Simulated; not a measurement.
# BaSi8: what a guessed cell relaxes into, part 2 of 3

Where does this trial cell of BaSi8 go when cell and atoms are let free?

DFT PBE+D3(BJ), scalar-relativistic, plane waves, PAW. The steps go on from the part before.

## Step 3: Coarse relaxation

File input.yaml:

```yaml
crystal:
  lattice:
    - [6.73270666, 0.0, 0.0]
    - [0.0, 3.88713038, 0.0]
    - [0.0, 0.0, 8.8094212]
  atoms:
    - { symbol: Ba, position: [0.83333333, 0.5, 0.68389403] }
    - { symbol: Si, position: [0.66666667, 0.0, 0.89772136] }
    - { symbol: Si, position: [0.16666667, 0.5, 0.89772136] }
    - { symbol: Si, position: [0.83333333, 0.5, 0.0] }
    - { symbol: Si, position: [0.33333333, 0.0, 0.0] }
    - { symbol: Si, position: [0.0, 0.0, 0.36778807] }
    - { symbol: Si, position: [0.5, 0.5, 0.36778807] }
    - { symbol: Si, position: [0.66666667, 0.0, 0.47006671] }
    - { symbol: Si, position: [0.16666667, 0.5, 0.47006671] }
basis:
  ecutwfc: 420
kpoints:
  mp_grid: { grid: [4, 4, 2] }
hamiltonian:
  xc: pbe
  dispersion: d3bj
scf:
  occupations: { method: gaussian, width: 0.1 }
  lower_state_search: "off"
output:
  forces: true
  stress: true
  eigenvalues: true
relax:
  adjacent_minimum: "off"
  f_tol: 0.04
  max_steps: 70
  cell: { stress_tol: 0.4 }
```

On the command line:

```sh
> dft run input.yaml --threads 1 --pin off --max-ram 2560MiB --backend cpu --events-out ev --progress --plain --runs-dir out
```

The log of the run:

```text
Warning: RAYON_NUM_THREADS=1 ignored (pool sized by the plan → 1); use --threads N
Engine: dft, aarch64-unknown-linux-gnu
Pseudopotentials: kind: paw
Pseudopotential: Ba, paw, valence charge 10, recommended cutoff 420 eV (normal), Ba.paw
Pseudopotential: Si, paw, valence charge 4, recommended cutoff 420 eV (normal), Si.paw
Functional definition: PBE
  parameter kappa = 0.804
  parameter beta = 0.06672455060314922
  exchange = pbe_x(kappa = kappa, mu = beta*pi^2/3)
  correlation = pbe_c(beta = beta)
Crystal: 9 atoms, lattice volume = 230.551 Å³
Basis set: ecut = 420 eV, 4515 PW (Γ), exchange–correlation on 96×54×120 points (8 copies of the dense FFT grid, shifted against one another)
Bands: 30, of which v1, the nominal top of the filled ones, is band 21 counted from 1 (20 counted from 0)
Symmetry: 2 space group operations
Space group: Pm (ITA 6), of the structure as read, at distance tolerance 6.1e-5 Å
k-points: 18 of 32 (time reversal used)
Non-local potential: Ba, projectors of the file, l = 0: 3, l = 1: 2, l = 2: 2, l = 3: 2
Non-local potential: Si, projectors of the file, l = 0: 2, l = 1: 2, l = 2: 2
PAW form: soft (Blöchl's): semilocal exchange-correlation on the pseudo side does not see the compensation charge
PAW one-centre angular grid: Ba, 194 points (default); XC on 64 Gauss nodes
PAW one-centre angular grid: Si, 110 points (default); XC on 64 Gauss nodes
Initial density: superposition of atomic densities (neutral atoms: chi_scale 0, normalization atom), corrected by the library's trained network
Initial wavefunctions: pseudopotential atomic-orbital guess
Functional: x = pbe(κ = 0.804, μ = 0.2195149727645171), c = pbe(β = 0.06672455060314922)
SCF iter   1: F=—  HF=-11033.209256 eV  |F-HF|=—  |Δ(HF+E_count)|=         —  Δρ=3.23e-3  dr2=6.51e-2  ethr=1.77e-3  ⟨swp⟩=7.7  Hψ=3189  notcnv=0  defer=1
preconditioner: auto → Kerker (q_TF=auto, 2.054 Å⁻¹)  [metal: Δε(μ)=0.017 eV  Ē_g=7.701 eV  σ=0.100 eV  W_gap=0.10  n_scr=38 (ndim 8)  ℏωp=15.5 eV  f_vac=0.002  D(μ)=4.14/eV (n_scr^D=20)]
SCF iter   2: F=—  HF=-11033.202959 eV  |F-HF|=—  |Δ(HF+E_count)|=   6.30e-3  Δρ=1.91e-3  dr2=2.16e-2  ethr=1.55e-4  ⟨swp⟩=1.0  Hψ=684  notcnv=0  defer=2
SCF iter   3: F=—  HF=-11033.199923 eV  |F-HF|=—  |Δ(HF+E_count)|=   3.04e-3  Δρ=4.42e-4  dr2=1.34e-3  ethr=5.13e-5  ⟨swp⟩=2.6  Hψ=808  notcnv=0  defer=2
SCF iter   4: F=—  HF=-11033.199965 eV  |F-HF|=—  |Δ(HF+E_count)|=   4.24e-5  Δρ=1.81e-4  dr2=2.05e-4  ethr=3.20e-6  ⟨swp⟩=2.2  Hψ=782  notcnv=0  defer=2
SCF iter   5: F=—  HF=-11033.200011 eV  |F-HF|=—  |Δ(HF+E_count)|=   4.57e-5  Δρ=5.21e-5  dr2=1.64e-5  ethr=4.88e-7  ⟨swp⟩=2.6  Hψ=791  notcnv=0  defer=2
SCF iter   6: F=—  HF=-11033.199961 eV  |F-HF|=—  |Δ(HF+E_count)|=   5.01e-5  Δρ=1.92e-5  dr2=3.09e-6  ethr=3.90e-8  ⟨swp⟩=2.3  Hψ=764  notcnv=0  defer=2
SCF iter   7: F=—  HF=-11033.199963 eV  |F-HF|=—  |Δ(HF+E_count)|=   2.09e-6  Δρ=7.14e-6  dr2=5.27e-7  ethr=7.35e-9  ⟨swp⟩=2.1  Hψ=699  notcnv=0  defer=2
SCF iter   8: F=—  HF=-11033.199963 eV  |F-HF|=—  |Δ(HF+E_count)|=   3.09e-7  Δρ=2.87e-6  dr2=1.24e-7  ethr=2.38e-10  ⟨swp⟩=11.6  Hψ=2767  notcnv=0
SCF iter   9: F=-11033.199963 eV  HF=-11033.199963 eV  |F-HF|=8.77e-9  |Δ(HF+E_count)|=   1.57e-8  Δρ=1.01e-6  dr2=1.65e-8  ethr=2.38e-10  ⟨swp⟩=4.1  Hψ=1687  notcnv=0
WARN: dispersion: an atom stands within reach of a switch of its C6 between two reference coordination numbers of its element: through that C6 alone, e_disp changes by 0.025 eV or more while the distances to its neighbours run over a stretch of 0.05 Å that contains this geometry (sites counted from 0 in the run's list of atoms or, in a supercell that it derives, in that cell's: here a list of 9) — site 6 (Si): coordination number 3.547 (about 3.39 to 3.71 with every neighbour 0.05 Å farther or nearer), switch near 3.404 between the references 3.868 (weight 0.74) and 2.941 (weight 0.26), e_disp changing by some 0.03 eV. This is how the published method behaves, and the energy and the forces stay consistent. Where you compare this geometry's total energy with another's, compare their components.e_disp too, and, where the geometries are yours to choose, keep both on one side of the switch, which a site's coordination number tells: a relaxation that ends in reach of it can search the other side under relax.adjacent_minimum: search, except where no move that the cell, the constraints and the symmetry allow carries the atom there
SCF 1 converged in 9 iterations: F = -11033.199963 eV  dr2 = 1.65e-8
relax step   1: F+E_penalty+E_count = -11033.19996344 eV  Δ(F+E_penalty+E_count) = +0.000e0 eV  max|allowed force component| = 2.115e0 eV/Å  Δτ_max = 0.0000 Å  P = +0.331 GPa  Ω = 230.551 Å³  (9 SCF iters, dr2 threshold 1.00e-7 eV, accepted)
Crystal: 9 atoms, lattice volume = 234.678 Å³
Basis set: ecut = 420 eV, 4579 PW (Γ), exchange–correlation on 96×54×120 points (8 copies of the dense FFT grid, shifted against one another)
Initial density: handed on by an earlier stage of this run
Initial wavefunctions: those handed on with the density
iter 1 solved again at ethr=2.68e-3 eV; its pass at ethr=3.10e-3 eV (dr2=1.13e0 eV) is discarded
SCF iter   1: F=—  HF=-11034.787961 eV  |F-HF|=—  |Δ(HF+E_count)|=         —  Δρ=9.92e-3  dr2=1.10e0  ethr=2.68e-3  ⟨swp⟩=1.1  Hψ=3620  notcnv=0
preconditioner: auto → Kerker (q_TF=auto, 2.048 Å⁻¹)  [metal: Δε(μ)=0.036 eV  Ē_g=7.792 eV  σ=0.100 eV  W_gap=0.19  n_scr=38 (ndim 8)  ℏωp=15.3 eV  f_vac=0.007  D(μ)=4.84/eV (n_scr^D=26)]
SCF iter   2: F=—  HF=-11034.659438 eV  |F-HF|=—  |Δ(HF+E_count)|=   1.29e-1  Δρ=5.35e-3  dr2=3.23e-1  ethr=2.63e-3  ⟨swp⟩=1.1  Hψ=542  notcnv=0
SCF iter   3: F=—  HF=-11034.607294 eV  |F-HF|=—  |Δ(HF+E_count)|=   5.21e-2  Δρ=9.38e-4  dr2=9.12e-3  ethr=7.68e-4  ⟨swp⟩=3.2  Hψ=975  notcnv=0  defer=1
SCF iter   4: F=—  HF=-11034.606935 eV  |F-HF|=—  |Δ(HF+E_count)|=   3.60e-4  Δρ=3.53e-4  dr2=8.25e-4  ethr=2.17e-5  ⟨swp⟩=2.4  Hψ=849  notcnv=0  defer=1
SCF iter   5: F=—  HF=-11034.606910 eV  |F-HF|=—  |Δ(HF+E_count)|=   2.49e-5  Δρ=9.45e-5  dr2=9.75e-5  ethr=1.96e-6  ⟨swp⟩=2.8  Hψ=896  notcnv=0  defer=1
SCF iter   6: F=—  HF=-11034.606928 eV  |F-HF|=—  |Δ(HF+E_count)|=   1.85e-5  Δρ=3.10e-5  dr2=5.88e-6  ethr=2.32e-7  ⟨swp⟩=2.1  Hψ=723  notcnv=0  defer=1
SCF iter   7: F=-11034.606932 eV  HF=-11034.606932 eV  |F-HF|=1.16e-7  |Δ(HF+E_count)|=   3.56e-6  Δρ=9.98e-6  dr2=6.11e-7  ethr=2.14e-9  ⟨swp⟩=10.2  Hψ=3081  notcnv=0
SCF 2 converged in 7 iterations: F = -11034.606932 eV  dr2 = 6.11e-7
relax step   2: F+E_penalty+E_count = -11034.60693199 eV  Δ(F+E_penalty+E_count) = -1.407e0 eV  max|allowed force component| = 1.341e0 eV/Å  Δτ_max = 0.1947 Å  P = -1.168 GPa  Ω = 234.678 Å³  energy of the carried Pulay correction = -3.502e-4 eV  (7 SCF iters, dr2 threshold 9.00e-7 eV, accepted)
Crystal: 9 atoms, lattice volume = 230.873 Å³
Basis set: ecut = 420 eV, 4527 PW (Γ), exchange–correlation on 96×54×120 points (8 copies of the dense FFT grid, shifted against one another)
iter 1 solved again at ethr=7.22e-4 eV; its pass at ethr=3.10e-3 eV (dr2=3.03e-1 eV) is discarded
SCF iter   1: F=—  HF=-11035.428973 eV  |F-HF|=—  |Δ(HF+E_count)|=         —  Δρ=7.17e-3  dr2=3.10e-1  ethr=7.22e-4  ⟨swp⟩=1.2  Hψ=3416  notcnv=0
preconditioner: auto → LDOS  [metal: Δε(μ)=0.042 eV  Ē_g=7.987 eV  σ=0.100 eV  W_gap=0.23  n_scr=38 (ndim 8)  ℏωp=15.5 eV  f_vac=0.012  D(μ)=4.72/eV (n_scr^D=26)  β→1.0]
SCF iter   2: F=—  HF=-11035.390843 eV  |F-HF|=—  |Δ(HF+E_count)|=   3.81e-2  Δρ=2.68e-3  dr2=3.39e-2  ethr=7.22e-4  ⟨swp⟩=3.3  Hψ=1020  notcnv=0
SCF iter   3: F=—  HF=-11035.385740 eV  |F-HF|=—  |Δ(HF+E_count)|=   5.10e-3  Δρ=8.44e-4  dr2=8.50e-3  ethr=8.08e-5  ⟨swp⟩=2.0  Hψ=827  notcnv=0
SCF iter   4: F=—  HF=-11035.384646 eV  |F-HF|=—  |Δ(HF+E_count)|=   1.09e-3  Δρ=3.58e-4  dr2=1.59e-3  ethr=2.02e-5  ⟨swp⟩=2.2  Hψ=727  notcnv=0
SCF iter   5: F=—  HF=-11035.384448 eV  |F-HF|=—  |Δ(HF+E_count)|=   1.98e-4  Δρ=1.31e-4  dr2=1.60e-4  ethr=3.79e-6  ⟨swp⟩=2.2  Hψ=733  notcnv=0
SCF iter   6: F=—  HF=-11035.384359 eV  |F-HF|=—  |Δ(HF+E_count)|=   8.86e-5  Δρ=4.25e-5  dr2=1.09e-5  ethr=3.80e-7  ⟨swp⟩=2.1  Hψ=800  notcnv=0
SCF iter   7: F=—  HF=-11035.384359 eV  |F-HF|=—  |Δ(HF+E_count)|=   2.72e-7  Δρ=1.53e-5  dr2=1.01e-6  ethr=2.60e-8  ⟨swp⟩=2.2  Hψ=845  notcnv=0
SCF iter   8: F=-11035.384359 eV  HF=-11035.384359 eV  |F-HF|=1.85e-7  |Δ(HF+E_count)|=   1.53e-7  Δρ=5.68e-6  dr2=2.63e-7  ethr=2.14e-9  ⟨swp⟩=8.1  Hψ=2561  notcnv=0
SCF 3 converged in 8 iterations: F = -11035.384359 eV  dr2 = 2.63e-7
relax step   3: F+E_penalty+E_count = -11035.38435927 eV  Δ(F+E_penalty+E_count) = -7.774e-1 eV  max|allowed force component| = 7.141e-1 eV/Å  Δτ_max = 0.1949 Å  P = -0.187 GPa  Ω = 230.873 Å³  energy of the carried Pulay correction = -2.759e-5 eV  (8 SCF iters, dr2 threshold 9.00e-7 eV, accepted)
[... from here on, the SCF cycles and remarks between the steps are left out ...]
relax step   4: F+E_penalty+E_count = -11035.85205525 eV  Δ(F+E_penalty+E_count) = -4.677e-1 eV  max|allowed force component| = 4.644e-1 eV/Å  Δτ_max = 0.1948 Å  P = +0.747 GPa  Ω = 226.086 Å³  energy of the carried Pulay correction = +3.860e-4 eV  (7 SCF iters, dr2 threshold 9.00e-7 eV, accepted)
relax step   5: F+E_penalty+E_count = -11036.10165339 eV  Δ(F+E_penalty+E_count) = -2.496e-1 eV  max|allowed force component| = 5.413e-1 eV/Å  Δτ_max = 0.2000 Å  P = +0.758 GPa  Ω = 222.549 Å³  energy of the carried Pulay correction = +6.972e-4 eV  (8 SCF iters, dr2 threshold 9.00e-7 eV, accepted)
relax step   6: F+E_penalty+E_count = -11036.62880444 eV  Δ(F+E_penalty+E_count) = -5.272e-1 eV  max|allowed force component| = 6.371e-1 eV/Å  Δτ_max = 0.1948 Å  P = +0.789 GPa  Ω = 222.382 Å³  energy of the carried Pulay correction = +7.120e-4 eV  (7 SCF iters, dr2 threshold 9.00e-7 eV, accepted)
relax step   7: F+E_penalty+E_count = -11036.98475230 eV  Δ(F+E_penalty+E_count) = -3.559e-1 eV  max|allowed force component| = 1.646e0 eV/Å  Δτ_max = 0.1979 Å  P = +0.707 GPa  Ω = 222.958 Å³  energy of the carried Pulay correction = +6.610e-4 eV  (8 SCF iters, dr2 threshold 9.00e-7 eV, accepted)
relax step   8: F+E_penalty+E_count = -11037.27103856 eV  Δ(F+E_penalty+E_count) = -2.863e-1 eV  max|allowed force component| = 5.106e-1 eV/Å  Δτ_max = 0.1946 Å  P = -1.047 GPa  Ω = 227.636 Å³  energy of the carried Pulay correction = +2.512e-4 eV  (7 SCF iters, dr2 threshold 9.00e-7 eV, accepted)
relax step   9: F+E_penalty+E_count = -11037.43791654 eV  Δ(F+E_penalty+E_count) = -1.669e-1 eV  max|allowed force component| = 2.639e-1 eV/Å  Δτ_max = 0.2000 Å  P = -0.691 GPa  Ω = 228.529 Å³  energy of the carried Pulay correction = +1.739e-4 eV  (7 SCF iters, dr2 threshold 9.00e-7 eV, accepted)
relax step  10: F+E_penalty+E_count = -11037.43224864 eV  Δ(F+E_penalty+E_count) = +5.668e-3 eV  max|allowed force component| = 3.733e-1 eV/Å  Δτ_max = 0.1181 Å  P = +0.358 GPa  Ω = 225.197 Å³  energy of the carried Pulay correction = +4.638e-4 eV  (7 SCF iters, dr2 threshold 9.00e-7 eV, rejected (line search))
relax step  11: F+E_penalty+E_count = -11037.49259380 eV  Δ(F+E_penalty+E_count) = -5.468e-2 eV  max|allowed force component| = 9.571e-2 eV/Å  Δτ_max = 0.0619 Å  P = +0.021 GPa  Ω = 226.574 Å³  energy of the carried Pulay correction = +3.434e-4 eV  (9 SCF iters, accepted)
relax step  12: F+E_penalty+E_count = -11037.49528118 eV  Δ(F+E_penalty+E_count) = -2.687e-3 eV  max|allowed force component| = 4.989e-2 eV/Å  Δτ_max = 0.0198 Å  P = -0.016 GPa  Ω = 226.715 Å³  energy of the carried Pulay correction = +3.311e-4 eV  (6 SCF iters, dr2 threshold 5.72e-7 eV, accepted)
relax step  13: F+E_penalty+E_count = -11037.49691877 eV  Δ(F+E_penalty+E_count) = -1.638e-3 eV  max|allowed force component| = 2.881e-2 eV/Å  Δτ_max = 0.0225 Å  P = +0.010 GPa  Ω = 226.729 Å³  energy of the carried Pulay correction = +3.299e-4 eV  (7 SCF iters, dr2 threshold 1.56e-7 eV, accepted)
relax step  14: F+E_penalty+E_count = -11037.49785389 eV  Δ(F+E_penalty+E_count) = -9.351e-4 eV  max|allowed force component| = 2.016e-2 eV/Å  Δτ_max = 0.0337 Å  P = -0.004 GPa  Ω = 226.744 Å³  energy of the carried Pulay correction = +3.287e-4 eV  (8 SCF iters, accepted)
Basis set: ecut = 420 eV, 4441 PW (Γ), exchange–correlation on 90×54×128 points (8 copies of the dense FFT grid, shifted against one another)
Initial wavefunctions: pseudopotential atomic-orbital guess (no wavefunctions were taken with the density)
iter 1 solved again at ethr=4.20e-7 eV; its pass at ethr=3.10e-3 eV (dr2=1.76e-4 eV) is discarded
SCF iter   1: F=—  HF=-11037.505784 eV  |F-HF|=—  |Δ(HF+E_count)|=         —  Δρ=1.37e-4  dr2=4.36e-6  ethr=4.20e-7  ⟨swp⟩=3.2  Hψ=4697  notcnv=0
preconditioner: auto → LDOS  [metal: Δε(μ)=0.013 eV  Ē_g=8.276 eV  σ=0.100 eV  W_gap=0.07  n_scr=32 (ndim 8)  ℏωp=15.6 eV  f_vac=0.040  D(μ)=2.20/eV (n_scr^D=6)  β→1.0]
SCF iter   2: F=—  HF=-11037.505810 eV  |F-HF|=—  |Δ(HF+E_count)|=   2.52e-5  Δρ=6.89e-6  dr2=6.13e-8  ethr=1.04e-8  ⟨swp⟩=2.0  Hψ=911  notcnv=0
SCF iter   3: F=—  HF=-11037.505810 eV  |F-HF|=—  |Δ(HF+E_count)|=   1.84e-7  Δρ=1.77e-6  dr2=3.59e-8  ethr=1.37e-11  ⟨swp⟩=10.2  Hψ=2956  notcnv=0
SCF iter   4: F=-11037.505810 eV  HF=-11037.505810 eV  |F-HF|=2.43e-9  |Δ(HF+E_count)|=   6.06e-9  Δρ=6.60e-7  dr2=3.63e-9  ethr=1.37e-11  ⟨swp⟩=3.2  Hψ=2083  notcnv=0
SCF 15 converged in 4 iterations: F = -11037.505810 eV  dr2 = 3.63e-9
relax step  15: F+E_penalty+E_count = -11037.50580969 eV  Δ(F+E_penalty+E_count) = -7.956e-3 eV  max|allowed force component| = 2.063e-2 eV/Å  Δτ_max = 0.0000 Å  P = +0.037 GPa  Ω = 226.744 Å³  stress off target by 8.04e-2 GPa  SCF on the basis re-selected at this cell (its energy is not comparable with the rows above)  (4 SCF iters)
basis re-selected at this cell: Δ(F+E_penalty+E_count) = -7.956e-3 eV, ΔP = +0.041 GPa vs the last step (what re-selecting the basis moved, of the pressure what is left beyond the Pulay correction that the steps carried, after the strain that the cell walked since its last selection, with what the two solves' SCF thresholds leave and, on support functions, any second-order correction that the steps lacked; it is no measure of the basis error at this ecutwfc). The dense FFT grid was sized anew with the basis: this SCF ran on 45×27×64 points, the steps before it on 48×27×60, so part of this shift can come from that change (see relax.cell in the input reference). This SCF's stress stands 8.04e-2 GPa from its target on what of the cell is left free (relax.cell.stress_tol is 4.00e-1 GPa) and its largest allowed force component is 2.06e-2 eV/Å (relax.f_tol is 4.00e-2 eV/Å): within both
SCF converged after 4 iterations
Free energy (F): -11037.505810 eV
Harris-Foulkes:  -11037.505810 eV  (|F-HF|=2.43e-9)
Internal energy: -11037.494828 eV  (E = F + TS)
E sigma→0 (E₀):  -11037.500319 eV
Entropy (-TS):   -0.010982 eV (-1.220 meV/atom)
Fermi energy:    5.507084 eV
--- Per-component energies (eV) ---
  E_band       = -55.996947
  E_kinetic    = 489.612659
  E_local      = -752.865299  (includes V_loc(G=0)·N_el)
  E_nonlocal   = 265.663549
  E_hartree    = 252.455894
  E_xc         = -608.712986
  E_vxc        = -508.299192  (∫ρ·V_xc dr)
  E_paw        = -9327.567334  (= ΣΔE_a)
  E_vpaw       = -55.020327  (= ΣTr[D̂ρ^β])
  E_aug_tail   = 0.000048  (compensation charges beyond the density's cutoff)
  E_ewald      = -1353.563489
  E_disp       = -2.517870  (pairwise vdW)
  E_smearing   = -0.010982  (= −TS)
  E_closure    = -0.000000  (closes the sum)
  Σ components = -11037.505810   (vs F -11037.505810, Δ=0.00e0)
--- Forces (eV/Å), atoms counted from 1 ---
  atom   1  Ba    -0.00077107     0.00000000    -0.01189784
  atom   2  Si     0.00282258     0.00000000    -0.00544407
  atom   3  Si     0.01302496     0.00000000     0.00183349
  atom   4  Si    -0.02062590     0.00000000    -0.00168498
  atom   5  Si     0.00429252     0.00000000    -0.00679514
  atom   6  Si     0.01055473     0.00000000    -0.00142160
  atom   7  Si     0.00259050     0.00000000     0.01159544
  atom   8  Si    -0.01308938     0.00000000     0.01010815
  atom   9  Si     0.00121361     0.00000000     0.00371445
  max |Σ_I F_I| component: 1.25e-5 eV/Å
--- Stress (GPa, compression-positive) ---
        0.049248       0.000000       0.012794
        0.000000      -0.012167       0.000000
        0.012794       0.000000       0.075105
  P = ⅓ Tr σ = 0.0374 GPa (0.374 kbar)
--- Band table (eV; the first three rows and the last of 18) ---
  k-point 0: bands = ["-22.2396", "-7.7546", "-7.5486", "-7.1091", "-5.8666", "-4.4849", "-3.5365", "-2.5624", "-1.2937", "-1.1053", "0.1665", "2.6286", "2.9256", "3.6299", "4.0020", "4.3032", "4.5368", "4.6987", "5.0529", "5.1210", "5.3613", "5.7858", "6.3499", "6.8426", "7.2759", "7.4548", "8.0629", "8.3891", "8.6218", "8.7979"]
  k-point 1: bands = ["-22.2396", "-7.7790", "-7.5486", "-7.1091", "-5.6611", "-4.7512", "-3.5694", "-2.5417", "-1.2595", "-1.0863", "0.5598", "2.4769", "2.8760", "3.0893", "3.7138", "4.1161", "4.5358", "4.8118", "5.1270", "5.3120", "5.4983", "6.4205", "6.6449", "7.1023", "7.5471", "7.7876", "7.9063", "8.0102", "8.1540", "8.4963"]
  k-point 2: bands = ["-22.2022", "-7.6434", "-7.5811", "-7.4858", "-5.3230", "-4.0140", "-3.1191", "-2.0751", "-1.5808", "-1.1627", "0.3109", "1.5035", "1.6709", "2.3048", "2.4228", "2.9820", "3.7720", "4.1238", "4.5066", "4.7580", "5.0488", "5.8609", "7.3849", "7.7950", "8.2077", "8.5616", "8.8412", "8.9245", "9.1450", "9.3985"]
  k-point 17: bands = ["-22.1641", "-7.9929", "-7.5221", "-7.4327", "-3.7103", "-3.5655", "-2.7304", "-2.7117", "-1.4476", "-1.2993", "-1.1493", "-1.1064", "2.5152", "2.6320", "3.1106", "3.3364", "3.6433", "3.8450", "4.0493", "4.2913", "5.1848", "5.7595", "6.4627", "6.6692", "7.1527", "7.2108", "7.5012", "7.6889", "9.1655", "9.6986"]
--- Relaxed structure (14 steps of the walk, 13 accepted, 1 SCFs on fresh bases) ---
  F+E_penalty+E_count = -11037.50580969 eV   max|allowed force component| = 2.063e-2 eV/Å   (the final SCF, on the basis selected at the relaxed cell)
  cell:  # Å, volume = 226.7436 Å³
    - [6.485898733930221, 0.0, 0.8506796620562864]
    - [0.0, 3.883301990158459, 0.0]
    - [1.1130732152420086, 0.0, 9.148500267753475]
  atoms:
    - { symbol: Ba, position: [0.8381167114803948, 0.5, 0.678059096453121] }
    - { symbol: Si, position: [0.5905428388484785, 0.0, 0.9621394143864224] }
    - { symbol: Si, position: [0.07639156549027706, 0.5, 0.9693898110016714] }
    - { symbol: Si, position: [0.7099938635131502, 0.5, 0.0614167424649078] }
    - { symbol: Si, position: [0.22462636137448586, 0.0, 0.038053787845817325] }
    - { symbol: Si, position: [0.10715703505317202, 0.0, 0.31564796714505483] }
    - { symbol: Si, position: [0.6210235592436035, 0.5, 0.32634843383930145] }
    - { symbol: Si, position: [0.7411944149471132, 0.0, 0.41995872495862857] }
    - { symbol: Si, position: [0.2576203200493246, 0.5, 0.38403233190507513] }
```

It took 2.8 min on 1 thread of Arm Neoverse V2, shared host; peak memory 0.44 GiB.

The steps of the relaxation:

| step | E - E(step 1) (eV/cell) | largest force component (eV/Å) | pressure (GPa) | volume (Å³) |
| --- | --- | --- | --- | --- |
| 1 | 0.0000 | 2.1145 | 0.33 | 230.55 |
| 2 | -1.4070 | 1.3407 | -1.17 | 234.68 |
| 3 | -2.1844 | 0.7141 | -0.19 | 230.87 |
| 4 | -2.6521 | 0.4644 | 0.75 | 226.09 |
| 5 | -2.9017 | 0.5413 | 0.76 | 222.55 |
| 6 | -3.4288 | 0.6371 | 0.79 | 222.38 |
| 7 | -3.7848 | 1.6461 | 0.71 | 222.96 |
| 8 | -4.0711 | 0.5106 | -1.05 | 227.64 |
| 9 | -4.2380 | 0.2639 | -0.69 | 228.53 |
| 10 | -4.2323 | 0.3733 | 0.36 | 225.20 |
| 11 | -4.2926 | 0.0957 | 0.02 | 226.57 |
| 12 | -4.2953 | 0.0499 | -0.02 | 226.72 |
| 13 | -4.2970 | 0.0288 | 0.01 | 226.73 |
| 14 | -4.2979 | 0.0202 | 0.00 | 226.74 |
| 15 | -4.3058 | 0.0206 | 0.04 | 226.74 |

Step 1 is the start. Step 15 repeats the geometry before it on a plane-wave basis chosen anew for that cell, so its energy need not be comparable with the rows above. Step 10 was tried and not accepted.

|  | before | after | change |
| --- | --- | --- | --- |
| a (Å) | 6.733 | 6.541 | -2.8 % |
| b (Å) | 3.887 | 3.883 | -0.1 % |
| c (Å) | 8.809 | 9.216 | +4.6 % |
| β (°) | 90.00 | 75.59 | -16.0 % |
| volume (Å³/atom) | 25.62 | 25.19 | -1.7 % |
| shortest distance (Å) | 2.418 | 2.303 | -4.8 % |
| space group (0.01 Å) | Pm | Pm | same |

The run keeps the 2 symmetry operations of the start, so it could not have lowered the symmetry.

(Continued in part 3 of 3.)
